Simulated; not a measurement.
# CrAuS2 (R3m) in the unnamed code: convergence with wavefunction cutoff

Aim: find how far wavefunction cutoff must go before the results for CrAuS2 settle, at PBEsol. This setting moves, with any that are tied to it; all else stays.

All numbers are computed with the unnamed code; they aren't measurements. Logs are shortened: lines on timing, memory, paths and dates and some standing lists are left out, and cuts for length are marked.

### Step 1. The structure

It takes space group R3m (No. 160, trigonal). Conventional cell: a = 3.482 Å, b = 3.482 Å, c = 21.463 Å, α = 90.00°, β = 90.00°, γ = 120.00°. Au (site symmetry 3m) has 2 S at 2.31 Å as nearest neighbours. Around Cr (site symmetry 3m) lie 6 S at 2.37 to 2.38 Å. S (site symmetry 3m) has 1 Au at 2.31 Å and 3 Cr at 2.37 Å as nearest neighbours. S (site symmetry 3m) is surrounded by 1 Au at 2.31 Å and 3 Cr at 2.38 Å.

### Step 2. With wavefunction cutoff 400 eV

Input file input.yaml:

```yaml
crystal:
  lattice:
    - [1.74115, 1.0052534212, 7.1543333333]
    - [-1.74115, 1.0052534212, 7.1543333333]
    - [0.0, -2.0105068424, 7.1543333333]
  atoms:
    - { symbol: Au, position: [0.1673, 0.1673, 0.1673] }
    - { symbol: Cr, position: [0.6667333333, 0.6667333333, 0.6667333333], spin: 3.0 }
    - { symbol: S, position: [0.2747, 0.2747, 0.2747] }
    - { symbol: S, position: [0.0597, 0.0597, 0.0597] }
hamiltonian:
  xc: pbesol
  pseudopotentials: { kind: paw, source: jth, xc_functional: pbe }
magnetization:
  spin_polarized: true
kpoints:
  mp_grid: { grid: [8, 8, 8] }
scf:
  occupations: { method: fermi_dirac, width: 0.1 }
output:
  forces: true
  stress: true
  eigenvalues: true
basis:
  ecutwfc: "400 eV"
```

Potentials or basis: JTH PAW.

Run with:

```sh
> dft run input.yaml --threads 2 --pin off --max-ram 5632MiB --backend cpu --events-out ev --progress --plain --runs-dir out
```

Wall time 15 s (2 threads of Arm Neoverse V2, shared host); peak memory 0.46 GiB.

What came out:

```
Free energy     : -15525.1903 eV
Pressure        : -0.5 GPa
Largest force   : 0.130 eV/Å
Net moment      : 2.98 μB per cell
Absolute moment : 3.20 μB per cell
Site moments    : Au +0.00; Cr +2.58; S -0.03 μB
```

### Step 3. With wavefunction cutoff 500 eV

input.yaml: that of step 2 with these lines changed.

```diff
@@ -24,2 +24,2 @@
 basis:
-  ecutwfc: "400 eV"
+  ecutwfc: "500 eV"
```

Potentials or basis: JTH PAW.

Run with:

```sh
> dft run input.yaml --threads 2 --pin off --max-ram 5632MiB --backend cpu --events-out ev --progress --plain --runs-dir out
```

It took 23 s on 2 threads of Arm Neoverse V2, shared host; peak memory 0.54 GiB.

What came out:

```yaml
Free_energy: -15525.4154 eV
Pressure: -1.7 GPa
Largest_force: 0.173 eV/Å
Net_moment: 2.98 μB per cell
Absolute_moment: 3.20 μB per cell
Site_moments: Au +0.00; Cr +2.59; S -0.03 μB
```

### Step 4. With wavefunction cutoff 600 eV

input.yaml: that of step 3 with these lines changed.

```diff
@@ -24,2 +24,2 @@
 basis:
-  ecutwfc: "500 eV"
+  ecutwfc: "600 eV"
```

Run with:

```sh
> dft run input.yaml --threads 2 --pin off --max-ram 5632MiB --backend cpu --events-out ev --progress --plain --runs-dir out
```

It took 29 s on 2 threads of Arm Neoverse V2, shared host; peak memory 0.62 GiB.

Results:

| Item | Value |
| --- | --- |
| Free energy | -15525.4971 eV |
| Pressure | -2.0 GPa |
| Largest force | 0.197 eV/Å |
| Net moment | 2.98 μB per cell |
| Absolute moment | 3.20 μB per cell |
| Site moments | Au +0.00; Cr +2.59; S -0.03 μB |

### Step 5. With wavefunction cutoff 700 eV

input.yaml: that of step 4 with these lines changed.

```diff
@@ -24,2 +24,2 @@
 basis:
-  ecutwfc: "600 eV"
+  ecutwfc: "700 eV"
```

Run with:

```sh
> dft run input.yaml --threads 2 --pin off --max-ram 5632MiB --backend cpu --events-out ev --progress --plain --runs-dir out
```

Wall time 32 s (2 threads of Arm Neoverse V2, shared host); peak memory 0.64 GiB.

What came out:

```
Free energy     : -15525.5041 eV
Pressure        : -2.1 GPa
Largest force   : 0.199 eV/Å
Net moment      : 2.98 μB per cell
Absolute moment : 3.20 μB per cell
Site moments    : Au +0.00; Cr +2.59; S -0.03 μB
```

### Step 6. With wavefunction cutoff 850 eV

input.yaml: that of step 5 with these lines changed.

```diff
@@ -24,2 +24,2 @@
 basis:
-  ecutwfc: "700 eV"
+  ecutwfc: "850 eV"
```

Potentials or basis: JTH PAW.

Run with:

```sh
> dft run input.yaml --threads 2 --pin off --max-ram 5632MiB --backend cpu --events-out ev --progress --plain --runs-dir out
```

It took 41 s on 2 threads of Arm Neoverse V2, shared host; peak memory 0.76 GiB.

Results (log left out):

| Item | Value |
| --- | --- |
| Free energy | -15525.5137 eV |
| Pressure | -2.1 GPa |
| Largest force | 0.203 eV/Å |
| Net moment | 2.98 μB per cell |
| Absolute moment | 3.20 μB per cell |
| Site moments | Au +0.00; Cr +2.59; S -0.03 μB |

### Step 7. With wavefunction cutoff 1000 eV

input.yaml: that of step 6 with these lines changed.

```diff
@@ -24,2 +24,2 @@
 basis:
-  ecutwfc: "850 eV"
+  ecutwfc: "1000 eV"
```

Run with:

```sh
> dft run input.yaml --threads 2 --pin off --max-ram 5632MiB --backend cpu --events-out ev --progress --plain --runs-dir out
```

It took 51 s on 2 threads of Arm Neoverse V2, shared host; peak memory 0.89 GiB.

It converged, with:

```
Free energy     : -15525.5178 eV
Pressure        : -2.1 GPa
Largest force   : 0.203 eV/Å
Net moment      : 2.98 μB per cell
Absolute moment : 3.20 μB per cell
Site moments    : Au +0.00; Cr +2.59; S -0.03 μB
```

### Step 8. With wavefunction cutoff 1200 eV

input.yaml: that of step 7 with these lines changed.

```diff
@@ -24,2 +24,2 @@
 basis:
-  ecutwfc: "1000 eV"
+  ecutwfc: "1200 eV"
```

Run with:

```sh
> dft run input.yaml --threads 2 --pin off --max-ram 5632MiB --backend cpu --events-out ev --progress --plain --runs-dir out
```

Wall time 68 s (2 threads of Arm Neoverse V2, shared host); peak memory 1.1 GiB.

It converged, with:

```yaml
Free_energy: -15525.5191 eV
Pressure: -2.1 GPa
Largest_force: 0.203 eV/Å
Net_moment: 2.98 μB per cell
Absolute_moment: 3.20 μB per cell
Site_moments: Au +0.00; Cr +2.59; S -0.03 μB
```

### Step 9. With wavefunction cutoff 1400 eV

input.yaml: that of step 8 with these lines changed.

```diff
@@ -24,2 +24,2 @@
 basis:
-  ecutwfc: "1200 eV"
+  ecutwfc: "1400 eV"
```

Potentials or basis: JTH PAW.

Run with:

```sh
> dft run input.yaml --threads 2 --pin off --max-ram 5632MiB --backend cpu --events-out ev --progress --plain --runs-dir out
```

Wall time 85 s (2 threads of Arm Neoverse V2, shared host); peak memory 1.3 GiB.

Results (log left out):

| Property | Result |
| --- | --- |
| Free energy | -15525.5203 eV |
| Pressure | -2.1 GPa |
| Largest force | 0.204 eV/Å |
| Net moment | 2.98 μB per cell |
| Absolute moment | 3.20 μB per cell |
| Site moments | Au +0.00; Cr +2.59; S -0.03 μB |

### Step 10. With wavefunction cutoff 1700 eV

input.yaml: that of step 9 with these lines changed.

```diff
@@ -24,2 +24,2 @@
 basis:
-  ecutwfc: "1400 eV"
+  ecutwfc: "1700 eV"
```

Potentials or basis: JTH PAW.

Run with:

```sh
> dft run input.yaml --threads 2 --pin off --max-ram 5632MiB --backend cpu --events-out ev --progress --plain --runs-dir out
```

The program printed:

```text
Warning: the checks of this Au dataset prove no rule for summing its radial tables, as where they were carried onto another mesh than they were made on, and Gregory's rule is taken, under which a leading mesh point left out moves its sums only by what lay on the interval it spanned. That does not make them correct, and they differ from Quantum ESPRESSO's on this file; a re-export a fraction of a mesh step off can move them. hamiltonian.pseudopotentials.radial_quadrature: simpson_from_first_knot sums it by `pw.x`'s rule; on a PAW file no value gives `pw.x`'s numbers. What more to know: hamiltonian.pseudopotentials.radial_quadrature, in the input reference
Warning: the checks of this Cr dataset prove no rule for summing its radial tables, as where they were carried onto another mesh than they were made on, and Gregory's rule is taken, under which a leading mesh point left out moves its sums only by what lay on the interval it spanned. That does not make them correct, and they differ from Quantum ESPRESSO's on this file; a re-export a fraction of a mesh step off can move them. hamiltonian.pseudopotentials.radial_quadrature: simpson_from_first_knot sums it by `pw.x`'s rule; on a PAW file no value gives `pw.x`'s numbers. What more to know: hamiltonian.pseudopotentials.radial_quadrature, in the input reference
Warning: the checks of this S dataset prove no rule for summing its radial tables, as where they were carried onto another mesh than they were made on, and Gregory's rule is taken, under which a leading mesh point left out moves its sums only by what lay on the interval it spanned. That does not make them correct, and they differ from Quantum ESPRESSO's on this file; a re-export a fraction of a mesh step off can move them. hamiltonian.pseudopotentials.radial_quadrature: simpson_from_first_knot sums it by `pw.x`'s rule; on a PAW file no value gives `pw.x`'s numbers. What more to know: hamiltonian.pseudopotentials.radial_quadrature, in the input reference
Warning: RAYON_NUM_THREADS=2 ignored (pool sized by the plan → 2); use --threads N
basis.fft_grid_basis auto: the FFT boxes are laid along the combinations [[1, 0, -1], [0, 1, -1], [0, 0, 1]] of the cell's own vectors, 3.482, 3.482 and 7.431 Å long. The dense box has 48×48×100 points. Along the cell's own vectors, as sized, it would have 100×100×100, 4.34 times as many. Of the 6 symmetry operations that the crystal satisfies within crystal.symmetry.tolerance (time reversal apart; of a slab, those that keep its plane) the dense box along the cell's own vectors carries 6, and the one as laid loses 4 of those. basis.fft_grid_basis: typed keeps the cell's own vectors: state it where this run's energies or levels are differenced outside the engine with another run's, or held beside a run that keeps those vectors.
Engine: dft, aarch64-unknown-linux-gnu
Pseudopotentials: kind: paw
Pseudopotential: Au, paw, valence charge 11, recommended cutoff 750 eV (normal), Au.paw
Pseudopotential: Cr, paw, valence charge 14, recommended cutoff 1230 eV (normal), Cr.paw
Pseudopotential: S, paw, valence charge 6, recommended cutoff 780 eV (normal), S.paw
Functional definition: PBEsol
  exchange = pbesol_x
  correlation = pbesol_c
Crystal: 4 atoms, lattice volume = 75.133 Å³
Basis set: ecut = 1700 eV, 11941 PW (Γ), FFT grids on a1−a3, a2−a3, a3, exchange–correlation on 96×96×200 points (8 copies of the dense FFT grid, shifted against one another)
Bands: 24, of which v1, the nominal top of the filled ones, is band 19 counted from 1 (18 counted from 0)
Symmetry: 6 space group operations
Space group: R3m (ITA 160), of the structure as read, at distance tolerance 4.2e-5 Å
Magnetic group: BNS 160.65 (UNI 1295), of the structure as read, at distance tolerance 4.2e-5 Å
k-points: 65 of 512 (time reversal used)
Non-local potential: Au, projectors of the file, l = 0: 2, l = 1: 2, l = 2: 2
Non-local potential: Cr, projectors of the file, l = 0: 2, l = 1: 2, l = 2: 2
Non-local potential: S, projectors of the file, l = 0: 2, l = 1: 2
PAW form: soft (Blöchl's): semilocal exchange-correlation on the pseudo side does not see the compensation charge
PAW frozen core: Cr, regenerated for the run's functional, and the local potential with it (the file was generated under x = pbe(κ = 0.804, μ = 0.2195149727645171), c = pbe(β = 0.06672455060314922))
PAW frozen core: S, regenerated for the run's functional, and the local potential with it (the file was generated under x = pbe(κ = 0.804, μ = 0.2195149727645171), c = pbe(β = 0.06672455060314922))
PAW one-centre angular grid: Au, 590 points (default); XC on 64 Gauss nodes
PAW one-centre angular grid: Cr, 590 points (default); XC on 64 Gauss nodes
PAW one-centre angular grid: S, 110 points (default); XC on 64 Gauss nodes
Initial density: superposition of atomic densities (chi_scale 0.1, normalization cell, long waves kept (reshape's long-wave potential 0.26 eV rms))
Starting moments: Σ|m| = 3 μB on 1 of 4 sites
Initial wavefunctions: pseudopotential atomic-orbital guess
Functional: x = pbesol(κ = 0.804, μ = 0.12345679012345678), c = pbesol(β = 0.046)
[... 10 lines left out ...]
SCF iter   8: F=—  HF=-15525.521014 eV  |F-HF|=—  |Δ(HF+E_count)|=   1.86e-3  Δρ=5.22e-4 (↑5.03e-4 ↓5.22e-4)  dr2=1.80e-3  dr2_m=7.60e-5  M=2.978 μB ∫|m|=3.199 μB  β_m=0.86  ethr=1.15e-5  ⟨swp⟩=2.4  Hψ=5883  notcnv=0
SCF iter   9: F=—  HF=-15525.520764 eV  |F-HF|=—  |Δ(HF+E_count)|=   2.50e-4  Δρ=2.88e-4 (↑2.49e-4 ↓2.88e-4)  dr2=4.29e-4  dr2_m=2.51e-5  M=2.978 μB ∫|m|=3.199 μB  β_m=0.93  ethr=4.86e-6  ⟨swp⟩=1.8  Hψ=4200  notcnv=0
SCF iter  10: F=—  HF=-15525.520711 eV  |F-HF|=—  |Δ(HF+E_count)|=   5.34e-5  Δρ=9.31e-5 (↑8.43e-5 ↓9.31e-5)  dr2=1.34e-5  dr2_m=1.80e-6  M=2.978 μB ∫|m|=3.199 μB  β_m=0.96  ethr=1.16e-6  ⟨swp⟩=2.5  Hψ=4592  notcnv=0
SCF iter  11: F=—  HF=-15525.520715 eV  |F-HF|=—  |Δ(HF+E_count)|=   4.29e-6  Δρ=5.15e-5 (↑5.15e-5 ↓3.52e-5)  dr2=6.45e-6  dr2_m=9.69e-8  M=2.978 μB ∫|m|=3.199 μB  β_m=0.93  ethr=3.62e-8  ⟨swp⟩=2.7  Hψ=6253  notcnv=0
SCF iter  12: F=—  HF=-15525.520715 eV  |F-HF|=—  |Δ(HF+E_count)|=   1.92e-8  Δρ=2.77e-5 (↑2.77e-5 ↓1.04e-5)  dr2=1.25e-6  dr2_m=8.77e-8  M=2.978 μB ∫|m|=3.198 μB  β_m=0.89  ethr=1.74e-8  ⟨swp⟩=2.2  Hψ=5520  notcnv=0
SCF iter  13: F=—  HF=-15525.520715 eV  |F-HF|=—  |Δ(HF+E_count)|=   1.17e-7  Δρ=6.63e-6 (↑6.63e-6 ↓4.92e-6)  dr2=9.90e-8  dr2_m=4.42e-9  M=2.978 μB ∫|m|=3.198 μB  β_m=0.95  ethr=3.38e-9  ⟨swp⟩=2.5  Hψ=5685  notcnv=0
SCF iter  14: F=-15525.520715 eV  HF=-15525.520715 eV  |F-HF|=1.54e-8  |Δ(HF+E_count)|=   1.11e-8  Δρ=2.59e-6 (↑2.59e-6 ↓1.98e-6)  dr2=2.49e-8  dr2_m=2.53e-10  M=2.978 μB ∫|m|=3.198 μB  ethr=2.68e-10  ⟨swp⟩=7.4  Hψ=17855  notcnv=0
SCF 1 converged in 14 iterations: F = -15525.520715 eV  dr2 = 2.49e-8
SCF converged after 14 iterations
Magnetization: 2.9778 μB (19.9889 up, 17.0111 down)
Absolute magnetization: 3.1992 μB (∫|ρ↑−ρ↓|, with the PAW one-centre terms)
Spin contamination: 0.0578 ħ² per cell (⟨S²⟩ above its minimum at these occupations)
Per-site moments (μB) at R_I (Å): [(0.003908485380564541, 0.9508645574955699), (2.5941105465597856, 0.9787148709167481), (-0.029132421653769794, 0.9508645574955699), (-0.027768756856153567, 0.9526352549955616)]
Free energy (F): -15525.520715 eV
Harris-Foulkes:  -15525.520715 eV  (|F-HF|=1.54e-8)
Internal energy: -15525.511060 eV  (E = F + TS)
E sigma→0 (E₀):  -15525.515888 eV
Entropy (-TS):   -0.009655 eV (-2.414 meV/atom)
Fermi energy:    9.596425 eV
--- Per-component energies (eV) ---
  E_band       = -184.796180
  E_kinetic    = 901.581493
  E_local      = -2852.455462  (includes V_loc(G=0)·N_el)
  E_nonlocal   = 250.843178
  E_hartree    = 1089.026779
  E_xc         = -403.686568
  E_vxc        = -463.891618  (∫ρ·V_xc dr)
  E_paw        = -11877.068324  (= ΣΔE_a)
  E_vpaw       = -198.934743  (= ΣTr[D̂ρ^β])
  E_aug_tail   = -0.000058  (compensation charges beyond the density's cutoff)
  E_ewald      = -2634.035862
  E_core_change = 0.283763  (= ΣΔE_core)
  E_smearing   = -0.009655  (= −TS)
  E_closure    = -0.000000  (closes the sum)
  Σ components = -15525.520715   (vs F -15525.520715, Δ=0.00e0)
--- Forces (eV/Å), atoms counted from 1 ---
  atom   1  Au     0.00000000    -0.00000000    -0.04437021
  atom   2  Cr     0.00000000     0.00000000     0.12324128
  atom   3  S      0.00000000     0.00000000     0.12475640
  atom   4  S     -0.00000000    -0.00000000    -0.20361605
  max |Σ_I F_I| component: 1.14e-5 eV/Å
--- Stress (GPa, compression-positive) ---
       -1.684891      -0.000000      -0.000000
       -0.000000      -1.684891      -0.000000
       -0.000000      -0.000000      -2.947495
  P = ⅓ Tr σ = -2.1058 GPa (-21.058 kbar)
--- Band table (eV; the first three rows and the last of 130) ---
  k-point 0 ↑: bands = ["-63.1326", "-34.5992", "-34.5690", "-34.5690", "-5.2408", "-3.4816", "1.7140", "4.8191", "5.1219", "5.1219", "6.2837", "6.2837", "6.4048", "6.4048", "7.0731", "7.6715", "8.0000", "8.0000", "8.6470", "8.6470", "12.0582", "12.0654", "12.0654", "14.3743"]
  k-point 1 ↑: bands = ["-63.1322", "-34.5985", "-34.5736", "-34.5701", "-5.0773", "-3.4361", "1.8619", "4.7505", "5.0045", "5.1532", "6.2182", "6.2377", "6.3834", "6.4305", "7.2385", "7.3908", "7.5835", "7.8261", "8.6506", "8.9880", "11.4078", "11.8385", "12.2411", "15.2580"]
  k-point 2 ↑: bands = ["-63.1315", "-34.5968", "-34.5847", "-34.5728", "-4.6349", "-3.3348", "2.2346", "4.1353", "5.2216", "5.2572", "5.6795", "6.0392", "6.3189", "6.5743", "6.7014", "7.2656", "7.4581", "8.0007", "8.6958", "9.1492", "10.9127", "11.5020", "12.3844", "15.1744"]
  k-point 64 ↓: bands = ["-60.3001", "-31.8642", "-31.7466", "-31.7466", "-4.8959", "-3.9467", "3.9081", "4.0614", "4.9211", "5.7475", "5.7475", "6.2763", "6.2763", "6.2990", "6.2990", "9.3308", "9.3308", "10.4870", "10.4870", "11.1538", "12.7163", "12.7366", "12.7366", "15.4397"]
```

It took 2 min on 2 threads of Arm Neoverse V2, shared host; peak memory 1.7 GiB.

Results:

```yaml
Free_energy: -15525.5207 eV
Pressure: -2.1 GPa
Largest_force: 0.204 eV/Å
Net_moment: 2.98 μB per cell
Absolute_moment: 3.20 μB per cell
Site_moments: Au +0.00; Cr +2.59; S -0.03 μB
```

### Step 11. The series at a glance

| wavefunction cutoff | energy less the tightest run, at zero smearing (meV/atom) | pressure (GPa) | largest force (eV/Å) | SCF cycles | CPU time (s) | peak memory (GiB) |
| --- | --- | --- | --- | --- | --- | --- |
| 400 eV | 82.60 | -0.52 | 0.130 | 14 | 30 | 0.46 |
| 500 eV | 26.30 | -1.70 | 0.173 | 14 | 46 | 0.54 |
| 600 eV | 5.90 | -2.04 | 0.197 | 14 | 56 | 0.62 |
| 700 eV | 4.16 | -2.06 | 0.199 | 14 | 63 | 0.64 |
| 850 eV | 1.75 | -2.09 | 0.203 | 14 | 81 | 0.76 |
| 1000 eV | 0.74 | -2.10 | 0.203 | 14 | 100 | 0.89 |
| 1200 eV | 0.41 | -2.10 | 0.203 | 14 | 130 | 1.1 |
| 1400 eV | 0.10 | -2.10 | 0.204 | 14 | 170 | 1.3 |
| 1700 eV | 0.00 | -2.11 | 0.204 | 14 | 240 | 1.7 |

Against the tightest run, the energy stays within 1 meV/atom from 1000 eV on; the pressure stays within 0.1 GPa from 600 eV on; the largest force stays within 0.005 eV/Å from 700 eV on. The tightest run that finished is the yardstick and may itself not be fully converged.

Caveats: a cell with one magnetic atom can't hold antiferromagnetic order, which such compounds often take.
